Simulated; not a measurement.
**KI (Pm-3m): how far a G0W0 gap depends on its settings**

Aim: test how the G0W0 gap of KI, database structure moves with the number of bands, the screening cutoff and the other choices.

Code: the unnamed code. G0W0, plane waves. No spin polarisation and no zero-point or thermal motion.

1 further run of the same task is left out (it didn't finish). Runs told in other sessions of the task aren't counted.

## Step 1: The cell

The cell was relaxed beforehand with r2SCAN.

Space group Pm-3m (No. 221), cubic; a = 4.291 Å in the conventional setting, 39.51 Å³ an atom. K has 8 I at 3.72 Å; I has 8 K at 3.72 Å.

Coordinates:

Space group Pm-3m (No. 221). a = 4.291 Å, b = 4.291 Å, c = 4.291 Å, α = 90.00°, β = 90.00°, γ = 90.00°
```
atom  site  symmetry       x       y       z
   K    1a      m-3m  0.0000  0.0000  0.0000
   I    1b      m-3m  0.5000  0.5000  0.5000
```

## Step 2: From PBE, 90 empty bands, 110 eV

input.yaml reads:

```yaml
crystal:
  lattice:
    - [4.2910851346, 0.0, 0.0]
    - [0.0, 4.2910851346, 0.0]
    - [0.0, 0.0, 4.2910851346]
  atoms:
    - { symbol: K, position: [0.0, 0.0, 0.0] }
    - { symbol: I, position: [0.5, 0.5, 0.5] }
kpoints:
  mp_grid: { grid: [2, 2, 2] }
hamiltonian:
  xc: pbe
scf:
  occupations: { method: fixed }
gw:
  n_empty_bands: 90
  ecut_chi: 110
  qp_bands: [v1, c1]
  qp_kpoints: band_edges
  screening: { model: godby_needs }
```

On the command line:

```sh
$ dft run input.yaml --threads 4 --pin off --max-ram 4608MiB --backend cpu --events-out ev --progress --plain --runs-dir out
```

Log:

```text
Warning: RAYON_NUM_THREADS=4 ignored (pool sized by the plan → 4); use --threads N
Engine: dft, aarch64-unknown-linux-gnu
Pseudopotentials: kind: paw
Pseudopotential: K, paw, valence charge 9, recommended cutoff 420 eV (normal), K.paw
Pseudopotential: I, paw, valence charge 17, recommended cutoff 420 eV (normal), I.paw
Functional definition: PBE
  parameter kappa = 0.804
  parameter beta = 0.06672455060314922
  exchange = pbe_x(kappa = kappa, mu = beta*pi^2/3)
  correlation = pbe_c(beta = beta)
Crystal: 2 atoms, lattice volume = 79.014 Å³
Basis set: ecut = 420 eV, 1551 PW (Γ)
Bands: 17, of which v1, the nominal top of the filled ones, is band 13 counted from 1 (12 counted from 0)
Symmetry: 48 space group operations
Space group: Pm-3m (ITA 221), of the structure as read, at distance tolerance 4.3e-5 Å
k-points: 4 of 8
Non-local potential: K, projectors of the file, l = 0: 3, l = 1: 2, l = 2: 2
Non-local potential: I, projectors of the file, l = 0: 2, l = 1: 2, l = 2: 2, l = 3: 2
PAW form: soft (Blöchl's): semilocal exchange-correlation on the pseudo side does not see the compensation charge
PAW one-centre angular grid: K, 110 points (default); XC on 64 Gauss nodes
PAW one-centre angular grid: I, 590 points (default); XC on 64 Gauss nodes
Initial density: superposition of atomic densities (neutral atoms: chi_scale 0, normalization atom), corrected by the library's trained network
Initial wavefunctions: pseudopotential atomic-orbital guess
Functional: x = pbe(κ = 0.804, μ = 0.2195149727645171), c = pbe(β = 0.06672455060314922)
SCF iter   1: F=—  HF=-9053.147271 eV  |F-HF|=—  |Δ(HF+E_count)|=         —  Δρ=3.50e-3  dr2=2.51e-2  ethr=1.77e-3  ⟨swp⟩=5.0  Hψ=308  notcnv=0  defer=6
preconditioner: auto → Resta (q_TF=auto, 2.267 Å⁻¹)  ε∞=2.3  [insulator: Δε(μ)=3.327 eV  Ē_g=13.575 eV  n_scr=18 (ndim 8)  ℏωp=15.6 eV  f_vac=0.059  ε∞_Penn≈2.3]
SCF iter   2: F=—  HF=-9053.140646 eV  |F-HF|=—  |Δ(HF+E_count)|=   6.63e-3  Δρ=1.48e-3  dr2=3.81e-3  ethr=9.64e-5  ⟨swp⟩=2.5  Hψ=147  notcnv=0  defer=6
SCF iter   3: F=—  HF=-9053.140132 eV  |F-HF|=—  |Δ(HF+E_count)|=   5.14e-4  Δρ=5.30e-4  dr2=3.43e-4  ethr=1.46e-5  ⟨swp⟩=2.8  Hψ=110  notcnv=0  defer=6
SCF iter   4: F=—  HF=-9053.140248 eV  |F-HF|=—  |Δ(HF+E_count)|=   1.17e-4  Δρ=1.84e-4  dr2=1.96e-5  ethr=1.32e-6  ⟨swp⟩=2.0  Hψ=94  notcnv=0  defer=6
SCF iter   5: F=—  HF=-9053.140291 eV  |F-HF|=—  |Δ(HF+E_count)|=   4.30e-5  Δρ=2.68e-5  dr2=5.09e-7  ethr=7.53e-8  ⟨swp⟩=2.0  Hψ=102  notcnv=0  defer=6
SCF iter   6: F=-9053.140292 eV  HF=-9053.140292 eV  |F-HF|=7.47e-8  |Δ(HF+E_count)|=   4.73e-7  Δρ=6.40e-6  dr2=3.18e-8  ethr=3.85e-10  ⟨swp⟩=7.5  Hψ=345  notcnv=0
SCF 1 converged in 6 iterations: F = -9053.140292 eV  dr2 = 3.18e-8
NSCF: frozen V_eff on 4 k-points
G₀W₀ screening: q 1/4
G₀W₀ screening: q 2/4
G₀W₀ screening: q 3/4
G₀W₀ screening: q 4/4
G₀W₀ self-energy: k 1/4
G₀W₀ self-energy: k 2/4
G₀W₀ self-energy: k 3/4
G₀W₀ self-energy: k 4/4
SCF converged after 6 iterations
Free energy (F): -9053.140292 eV
Harris-Foulkes:  -9053.140292 eV  (|F-HF|=7.47e-8)
Internal energy: -9053.140292 eV  (E = F + TS)
E sigma→0 (E₀):  -9053.140292 eV
Fermi energy:    4.050918 eV
--- Per-component energies (eV) ---
  E_band       = -491.541078
  E_kinetic    = 444.342700
  E_local      = -2651.328568  (includes V_loc(G=0)·N_el)
  E_nonlocal   = -76.964783
  E_hartree    = 1267.386370
  E_xc         = -263.825128
  E_vxc        = -294.286948  (∫ρ·V_xc dr)
  E_paw        = -5599.604461  (= ΣΔE_a)
  E_vpaw       = -448.083644  (= ΣTr[D̂ρ^β])
  E_aug_tail   = -0.000018  (compensation charges beyond the density's cutoff)
  E_ewald      = -2173.146404
  E_smearing   = -0.000000  (= −TS)
  E_closure    = 0.000000  (closes the sum)
  Σ components = -9053.140292   (vs F -9053.140292, Δ=0.00e0)
--- Band table (eV) ---
  k-point 0: bands = ["-39.0336", "-39.0336", "-39.0332", "-39.0332", "-39.0332", "-25.5898", "-9.0404", "-9.0404", "-9.0404", "-7.0693", "3.6804", "3.6804", "3.6804", "7.2850", "8.7020", "8.7020", "12.2072"]
  k-point 1: bands = ["-39.0336", "-39.0333", "-39.0333", "-39.0332", "-39.0331", "-25.5852", "-9.1902", "-9.0293", "-9.0293", "-6.7737", "1.7223", "3.7542", "3.7542", "9.4570", "10.0611", "11.0009", "11.0642"]
  k-point 2: bands = ["-39.0334", "-39.0334", "-39.0333", "-39.0333", "-39.0329", "-25.5808", "-9.1218", "-9.1218", "-9.0210", "-6.7142", "2.3138", "2.3138", "4.0509", "7.8355", "9.6375", "10.6786", "10.6786"]
  k-point 3: bands = ["-39.0334", "-39.0334", "-39.0334", "-39.0329", "-39.0329", "-25.5766", "-9.1038", "-9.1038", "-9.1038", "-6.5377", "2.3681", "2.3681", "2.3681", "9.5745", "9.5745", "9.5745", "12.6752"]
--- G₀W₀: ω_p = 21.3007 eV, 8 q-points, 90 empty bands' worth ---
  eigenvalues of the whole cell's RPA ε∞ on this k-mesh (on a slab, of 1 + 4πα/V) = 4.2673, 4.2673, 4.2673; static W/v taken at q = 0 is 0.234337
  GN-PPA: 170872/339689 pairs with Re ω̃² < 0 across q-mesh
  bands read: the sum over 103 bands ends inside a degenerate multiplet in 1 slot, whose members it reads at an even weight; the widest, k=1: bands 103 to 104 (counted from 1) at 1/2 each
  gw.qp_kpoints: band_edges: 4 of 4 stored k-points solved, in 1 pass; an edge of the gap read off the rows below is read off those points alone
    ik  band        ε_KS         Σx   Σc(E_QP)       V_xc       Z   E_QP_lin       E_QP  E_QP is
     0    13      3.6804   -17.5734     2.2268   -14.1313  0.8049     2.4538     2.4651  root
     0    14      7.2850    -4.6174    -3.6020    -8.7052  0.8338     7.7727     7.7709  root
     1    13      3.7542   -17.5097     2.2100   -14.1090  0.8053     2.5523     2.5634  root
     1    14      9.4570    -4.6344    -3.6456    -8.8477  0.8308    10.0272    10.0247  root
     2    13      4.0509   -18.0079     2.2188   -14.6381  0.8050     2.8893     2.9000  root
     2    14      7.8355    -3.6093    -3.4585    -7.5418  0.8337     8.3113     8.3096  root
     3    13      2.3681   -16.1083     2.2843   -12.4481  0.8043     0.9743     0.9923  root
     3    14      9.5745    -4.0908    -3.4899    -8.0491  0.8311    10.0445    10.0428  root
```

Wall time 2.8 s (4 threads of Arm Neoverse N1, shared host); peak memory 0.37 GiB.

With 90 empty bands and 110 eV for the screening, the 2×2×2 mesh shows 3.23 eV for PBE and 4.87 eV for the quasiparticles (+1.64 eV). The renormalisation factors Z of the two edge bands lie between 0.80 and 0.83.

## Step 3: From HSE06, 60 empty bands, 80 eV, q_mesh [1, 1, 1]

input.yaml: that of step 2 with these lines changed.

```diff
@@ -11,3 +11,3 @@
 hamiltonian:
-  xc: pbe
+  xc: hse06
 scf:
@@ -15,6 +15,7 @@
 gw:
-  n_empty_bands: 90
-  ecut_chi: 110
+  n_empty_bands: 60
+  ecut_chi: 80
   qp_bands: [v1, c1]
   qp_kpoints: band_edges
-  screening: { model: godby_needs }
+  screening: { model: contour_deformation }
+  q_mesh: [1, 1, 1]
```

On the command line:

```sh
$ dft run input.yaml --threads 4 --pin off --max-ram 4608MiB --backend cpu --events-out ev --progress --plain --runs-dir out
```

Log:

```text
Warning: RAYON_NUM_THREADS=4 ignored (pool sized by the plan → 4); use --threads N
exact exchange: scf.exx.singularity resolves to wigner_seitz, which cuts the screened interaction at the faces of the exchange supercell's Wigner-Seitz cell, so that each pair interacts once, at the shortest of its separations (the periodic images that this leaves out come, for a point-like exchange hole, to about 0.031 eV on a filled level). The cut falls within the interaction's reach, and what an exchange supercell this small leaves in the energy, the band gaps and, where it is computed, the pressure is not bounded here. The exchange supercell (the smallest cell that an SCF of this deck is solved on times the 2×2×2 mesh of the exchange sum) has its nearest image at L = 8.58 Å, 1.78 times the interaction's range 1/ω = 4.81 Å. A denser mesh of the exchange sum (kpoints.mp_grid; where a k-mesh is refused, the cell repeated along its short axes), shrinks what is left. The k-mesh (kpoints.mp_grid) can leave an error of its own, as it does under a semilocal functional: two runs of this structure under PBE, one on that k-mesh and one on a denser one or on the cell repeated (per cell), show about how large it is in the energy; in a metal the hybrid's can be larger than they show. Converge the k-mesh under the hybrid itself. See scf.exx.q_mesh
Engine: dft, aarch64-unknown-linux-gnu
Pseudopotentials: kind: paw
Pseudopotential: K, paw, valence charge 9, recommended cutoff 420 eV (normal), K.paw
Pseudopotential: I, paw, valence charge 17, recommended cutoff 420 eV (normal), I.paw
Functional definition: HSE06
  parameter a = 0.25
  parameter omega = 0.11/bohr
  exchange = pbe_x - a*pbe_x_sr(omega) + a*exact_x_sr(omega)
  correlation = pbe_c
davidson cushion auto → on  (no smearing: the cushion is to keep the highest requested band from converging to the state above it; pin scf.eigensolver.cushion to override)
Crystal: 2 atoms, lattice volume = 79.014 Å³
Basis set: ecut = 420 eV, 1551 PW (Γ)
Bands: 17, of which v1, the nominal top of the filled ones, is band 13 counted from 1 (12 counted from 0)
Symmetry: 48 space group operations
Space group: Pm-3m (ITA 221), of the structure as read, at distance tolerance 4.3e-5 Å
k-points: 4 of 8
Non-local potential: K, projectors of the file, l = 0: 3, l = 1: 2, l = 2: 2
Non-local potential: I, projectors of the file, l = 0: 2, l = 1: 2, l = 2: 2, l = 3: 2
PAW form: soft (Blöchl's): semilocal exchange-correlation on the pseudo side does not see the compensation charge
PAW frozen core: K, regenerated for the run's functional, and the local potential with it (the file was generated under x = pbe(κ = 0.804, μ = 0.2195149727645171), c = pbe(β = 0.06672455060314922))
PAW frozen core: I, regenerated for the run's functional, and the local potential with it (the file was generated under x = pbe(κ = 0.804, μ = 0.2195149727645171), c = pbe(β = 0.06672455060314922))
PAW one-centre angular grid: K, 110 points (default); XC on 64 Gauss nodes
PAW one-centre angular grid: I, 590 points (default); XC on 96 Gauss nodes
Initial density: superposition of atomic densities (neutral atoms: chi_scale 0, normalization atom), corrected by the library's trained network
Initial wavefunctions: pseudopotential atomic-orbital guess
Functional: x = pbe(κ = 0.804, μ = 0.2195149727645171), c = pbe(β = 0.06672455060314922), warm-up for x = pbe(κ = 0.804, μ = 0.2195149727645171) + 0.25 (exact − pbe) at short range (hse, ω = 0.20786987370883472 Å⁻¹), c = pbe(β = 0.06672455060314922); HSE06 as pw.x's `hse` composes it (authors' and Libxc's form: `xc: wpbeh`)
SCF iter   1: F=—  HF=-9053.145063 eV  |F-HF|=—  |Δ(HF+E_count)|=         —  Δρ=3.28e-3  dr2=2.16e-2  ethr=1.77e-3  ⟨swp⟩=12.5  Hψ=352  notcnv=0
preconditioner: auto → none  [insulator: Δε(μ)=3.326 eV  Ē_g=13.579 eV  n_scr=18 (ndim 8)  ℏωp=15.6 eV  f_vac=0.059]
iter 2 solved again at ethr=3.02e-6 eV; its pass at ethr=8.31e-5 eV (dr2=7.86e-4 eV) is discarded
SCF iter   2: F=-9053.139991 eV  HF=-9053.139728 eV  |F-HF|=2.63e-4  |Δ(HF+E_count)|=   5.33e-3  Δρ=9.88e-4  dr2=7.88e-4  ethr=3.02e-6  ⟨swp⟩=3.5  Hψ=380  notcnv=0
SCF 1 stopped early in 2 iterations: F = -9053.139991 eV  dr2 = 7.88e-4
Initial density: handed on by an earlier stage of this run
Initial wavefunctions: those handed on with the density
Functional: x = pbe(κ = 0.804, μ = 0.2195149727645171) + 0.25 (exact − pbe) at short range (hse, ω = 0.20786987370883472 Å⁻¹), c = pbe(β = 0.06672455060314922); HSE06 as pw.x's `hse` composes it (authors' and Libxc's form: `xc: wpbeh`)
Exchange kernel: α = 0.2500, screened, ω = 0.2079 Å⁻¹, Wigner–Seitz truncation, v(0) = 822.0965 eV·Å³, q-mesh 2×2×2, nearest image of the exchange supercell L = 8.58 Å, pair-density grid 20×20×20, without the augmentation charges, whose exchange is taken in its separable form by FFT convolution over the k-point mesh (sized by the pseudopotential files, 30×30×30 at the most), smooth part of the exact exchange by density-matrix convolution
Frozen-core exchange: fock
SCF iter   1: F=—  HF=-9058.894117 eV  |F-HF|=—  |Δ(HF+E_count)|=         —  Δρ=2.28e-3  dr2=4.68e-3  ethr=3.03e-5  ⟨swp⟩=6.0  Hψ=289  notcnv=0
preconditioner: auto → none  [insulator: Δε(μ)=4.308 eV  Ē_g=15.276 eV  n_scr=18 (ndim 8)  ℏωp=15.6 eV  f_vac=0.061]
SCF iter   2: F=—  HF=-9058.893835 eV  |F-HF|=—  |Δ(HF+E_count)|=   2.82e-4  Δρ=1.07e-3  dr2=8.63e-4  ethr=1.64e-5  ⟨swp⟩=3.0  Hψ=166  notcnv=0
SCF iter   3: F=—  HF=-9058.896185 eV  |F-HF|=—  |Δ(HF+E_count)|=   2.35e-3  Δρ=3.03e-4  dr2=6.72e-5  ethr=2.72e-6  ⟨swp⟩=4.5  Hψ=219  notcnv=0
SCF iter   4: F=—  HF=-9058.896193 eV  |F-HF|=—  |Δ(HF+E_count)|=   8.10e-6  Δρ=6.58e-5  dr2=3.78e-6  ethr=2.35e-7  ⟨swp⟩=4.0  Hψ=191  notcnv=0
SCF iter   5: F=-9058.896223 eV  HF=-9058.896223 eV  |F-HF|=7.68e-8  |Δ(HF+E_count)|=   2.99e-5  Δρ=3.32e-5  dr2=4.31e-7  ethr=6.56e-9  ⟨swp⟩=5.5  Hψ=245  notcnv=0  defer=2
SCF 2 stopped early in 5 iterations: F = -9058.896223 eV  dr2 = 4.31e-7
hybrid outer 1: dexx = +2.429e-3 eV, tail = 8.54e-6 eV
Exchange kernel: α = 0.2500, screened, ω = 0.2079 Å⁻¹, Wigner–Seitz truncation, v(0) = 822.0965 eV·Å³, q-mesh 2×2×2, nearest image of the exchange supercell L = 8.58 Å, pair-density grid 20×20×20, without the augmentation charges, whose exchange is taken in its separable form by FFT convolution over the k-point mesh (sized by the pseudopotential files, 30×30×30 at the most), smooth part of the exact exchange by density-matrix convolution
Frozen-core exchange: fock
SCF iter   1: F=—  HF=-9058.896215 eV  |F-HF|=—  |Δ(HF+E_count)|=         —  Δρ=2.96e-5  dr2=4.02e-7  ethr=1.64e-7  ⟨swp⟩=3.5  Hψ=173  notcnv=0
preconditioner: auto → none  [insulator: Δε(μ)=4.310 eV  Ē_g=15.290 eV  n_scr=18 (ndim 8)  ℏωp=15.6 eV  f_vac=0.074]
SCF iter   2: F=-9058.896215 eV  HF=-9058.896215 eV  |F-HF|=9.95e-9  |Δ(HF+E_count)|=   1.46e-7  Δρ=1.25e-5  dr2=4.49e-8  ethr=1.43e-9  ⟨swp⟩=3.8  Hψ=199  notcnv=0  defer=1
SCF 3 converged in 2 iterations: F = -9058.896215 eV  dr2 = 4.49e-8
hybrid outer 2: dexx = +7.182e-8 eV, tail = 1.00e-7 eV, Δε = 2.14e-3 eV (about 3.30e-4 eV left of the loop's levels)
NSCF: frozen V_eff on 4 k-points
Exchange-term sweep: 0 of 4 (spin, k) points
Exchange-term sweep: 1 of 4 (spin, k) points
Exchange-term sweep: 2 of 4 (spin, k) points
Exchange-term sweep: 3 of 4 (spin, k) points
Exchange-term sweep: 4 of 4 (spin, k) points
G₀W₀ screening: q 1/1
G₀W₀ self-energy: k 1/4
G₀W₀ self-energy: k 2/4
G₀W₀ self-energy: k 3/4
G₀W₀ self-energy: k 4/4
hybrid SCF converged: 2 outer / 7 inner (+2 warm-up), last move |dexx| = 7.18e-8 eV, tail = 1.00e-7 eV
Stability not checked: this state was not tested for a lower state beside it, because the functional holds exact exchange (a hybrid, or Hartree-Fock), whose exchange loop this test does not read (fock_operator; see scf.lower_state_search)
Free energy (F): -9058.896215 eV
Frozen-core exchange: fock
Harris-Foulkes:  -9058.896215 eV  (|F-HF|=9.95e-9)
Internal energy: -9058.896215 eV  (E = F + TS)
E sigma→0 (E₀):  -9058.896215 eV
Fermi energy:    3.325362 eV
--- Per-component energies (eV) ---
  E_band       = -545.524993
  E_kinetic    = 444.228318
  E_local      = -2650.288253  (includes V_loc(G=0)·N_el)
  E_nonlocal   = -77.362437
  E_hartree    = 1267.142322
  E_xc         = -211.765784
  E_vxc        = -234.472549  (∫ρ·V_xc dr)
  E_exx        = -74.442358  (= α·E_x^exact, valence–valence)
  E_paw        = -5582.762956  (= ΣΔE_a)
  E_vpaw       = -413.025621  (= ΣTr[D̂ρ^β])
  E_aug_tail   = -0.000016  (compensation charges beyond the density's cutoff)
  E_ewald      = -2173.146404
  E_core_change = -0.498648  (= ΣΔE_core)
  E_smearing   = -0.000000  (= −TS)
  E_closure    = 0.000000  (closes the sum)
  Σ components = -9058.896215   (vs F -9058.896215, Δ=0.00e0)
--- Band table (eV) ---
  k-point 0: bands = ["-42.0406", "-42.0406", "-42.0406", "-42.0398", "-42.0398", "-28.6242", "-10.7237", "-10.7237", "-10.7237", "-8.6805", "2.9368", "2.9368", "2.9368", "7.6350", "9.0721"]
  k-point 1: bands = ["-42.0406", "-42.0405", "-42.0405", "-42.0398", "-42.0398", "-28.6196", "-10.8860", "-10.7110", "-10.7110", "-8.3494", "0.9257", "3.0227", "3.0227", "9.8228", "10.6086"]
  k-point 2: bands = ["-42.0405", "-42.0405", "-42.0404", "-42.0398", "-42.0398", "-28.6151", "-10.8062", "-10.8062", "-10.7024", "-8.2897", "1.5158", "1.5158", "3.3254", "8.1375", "10.1091"]
  k-point 3: bands = ["-42.0404", "-42.0404", "-42.0404", "-42.0398", "-42.0398", "-28.6109", "-10.7848", "-10.7848", "-10.7848", "-8.0948", "1.5799", "1.5799", "1.5799", "9.8757", "9.8757"]
  guard bands above this table: 2 of the run's 17 bands. The solve was not asked for them (output.publish_guard_bands: true or output.eigenvalues: true publishes all)
--- G₀W₀: contour deformation, 5 samples at zero and on the imaginary axis and 1 off it, 1 q-point, 60 empty bands' worth ---
  eigenvalues of the whole cell's RPA ε∞ on this k-mesh (on a slab, of 1 + 4πα/V) = 3.4146, 3.4146, 3.4146; static W/v taken at q = 0 is 0.292862
  bands read: the sum over 73 bands ends inside a degenerate multiplet in 3 slots, whose members it reads at an even weight; the widest, k=0: bands 73 to 74 (counted from 1) at 1/2 each
  gw.qp_kpoints: band_edges: 4 of 4 stored k-points solved, in 1 pass; an edge of the gap read off the rows below is read off those points alone
    ik  band        ε_KS         Σx   Σc(E_QP)       V_xc       Z   E_QP_lin       E_QP  E_QP is
     0    13      2.9368   -18.9066     3.4455   -14.8850  0.7714     2.3550     2.3607  root
     0    14      7.6350    -3.8257    -4.2353    -8.2738  0.7932     7.8486     7.8478  root
     1    13      3.0227   -18.8418     3.4449   -14.8697  0.7717     2.4907     2.4955  root
     1    14      9.8228    -3.7959    -4.2893    -8.3619  0.7906    10.1008    10.0996  root
     2    13      3.3254   -19.5149     3.5938   -15.3494  0.7701     2.7479     2.7536  root
     2    14      8.1375    -2.8556    -4.1253    -7.0760  0.7926     8.2327     8.2325  root
     3    13      1.5799   -17.1723     3.2903   -13.3284  0.7761     1.0212     1.0264  root
     3    14      9.8757    -3.4914    -4.0686    -7.6020  0.7913     9.9178     9.9177  root
```

It took 12 s on 4 threads of Arm Neoverse N1, shared host; peak memory 0.49 GiB.

On its 2×2×2 mesh the gap goes from 4.31 eV (HSE06) to 5.09 eV, a shift of +0.78 eV, with 60 empty bands and a screening cutoff of 80 eV. The renormalisation factors Z of the two edge bands lie between 0.77 and 0.79.

## Step 4: From HSE06, 100000 empty bands, 80 eV

input.yaml: that of step 3 with these lines changed.

```diff
@@ -15,3 +15,3 @@
 gw:
-  n_empty_bands: 60
+  n_empty_bands: 100000
   ecut_chi: 80
@@ -20,2 +20 @@
   screening: { model: contour_deformation }
-  q_mesh: [1, 1, 1]
```

On the command line:

```sh
$ dft run input.yaml --threads 4 --pin off --max-ram 4608MiB --backend cpu --events-out ev --progress --plain --runs-dir out
```

Log:

```text
Error: inconsistent input (gw.n_empty_bands, basis.ecutwfc): the count of 100013 bands up to the last of gw.n_empty_bands exceeds the smallest per-k basis n_pw = 1516 of the GW NSCF pass (the SCF k-mesh) (at k = [0.000000, -0.500000, -0.500000] in reciprocal lattice vectors) — raise basis.ecutwfc, or ask for fewer bands where the run can do with them
```

It took 1.3 s on 4 threads of Arm Neoverse N1, shared host; peak memory 0.14 GiB.

The program ended this run without a value; the message names the cause. The input asks for more bands than the basis holds.

[end of part 1 of 2]
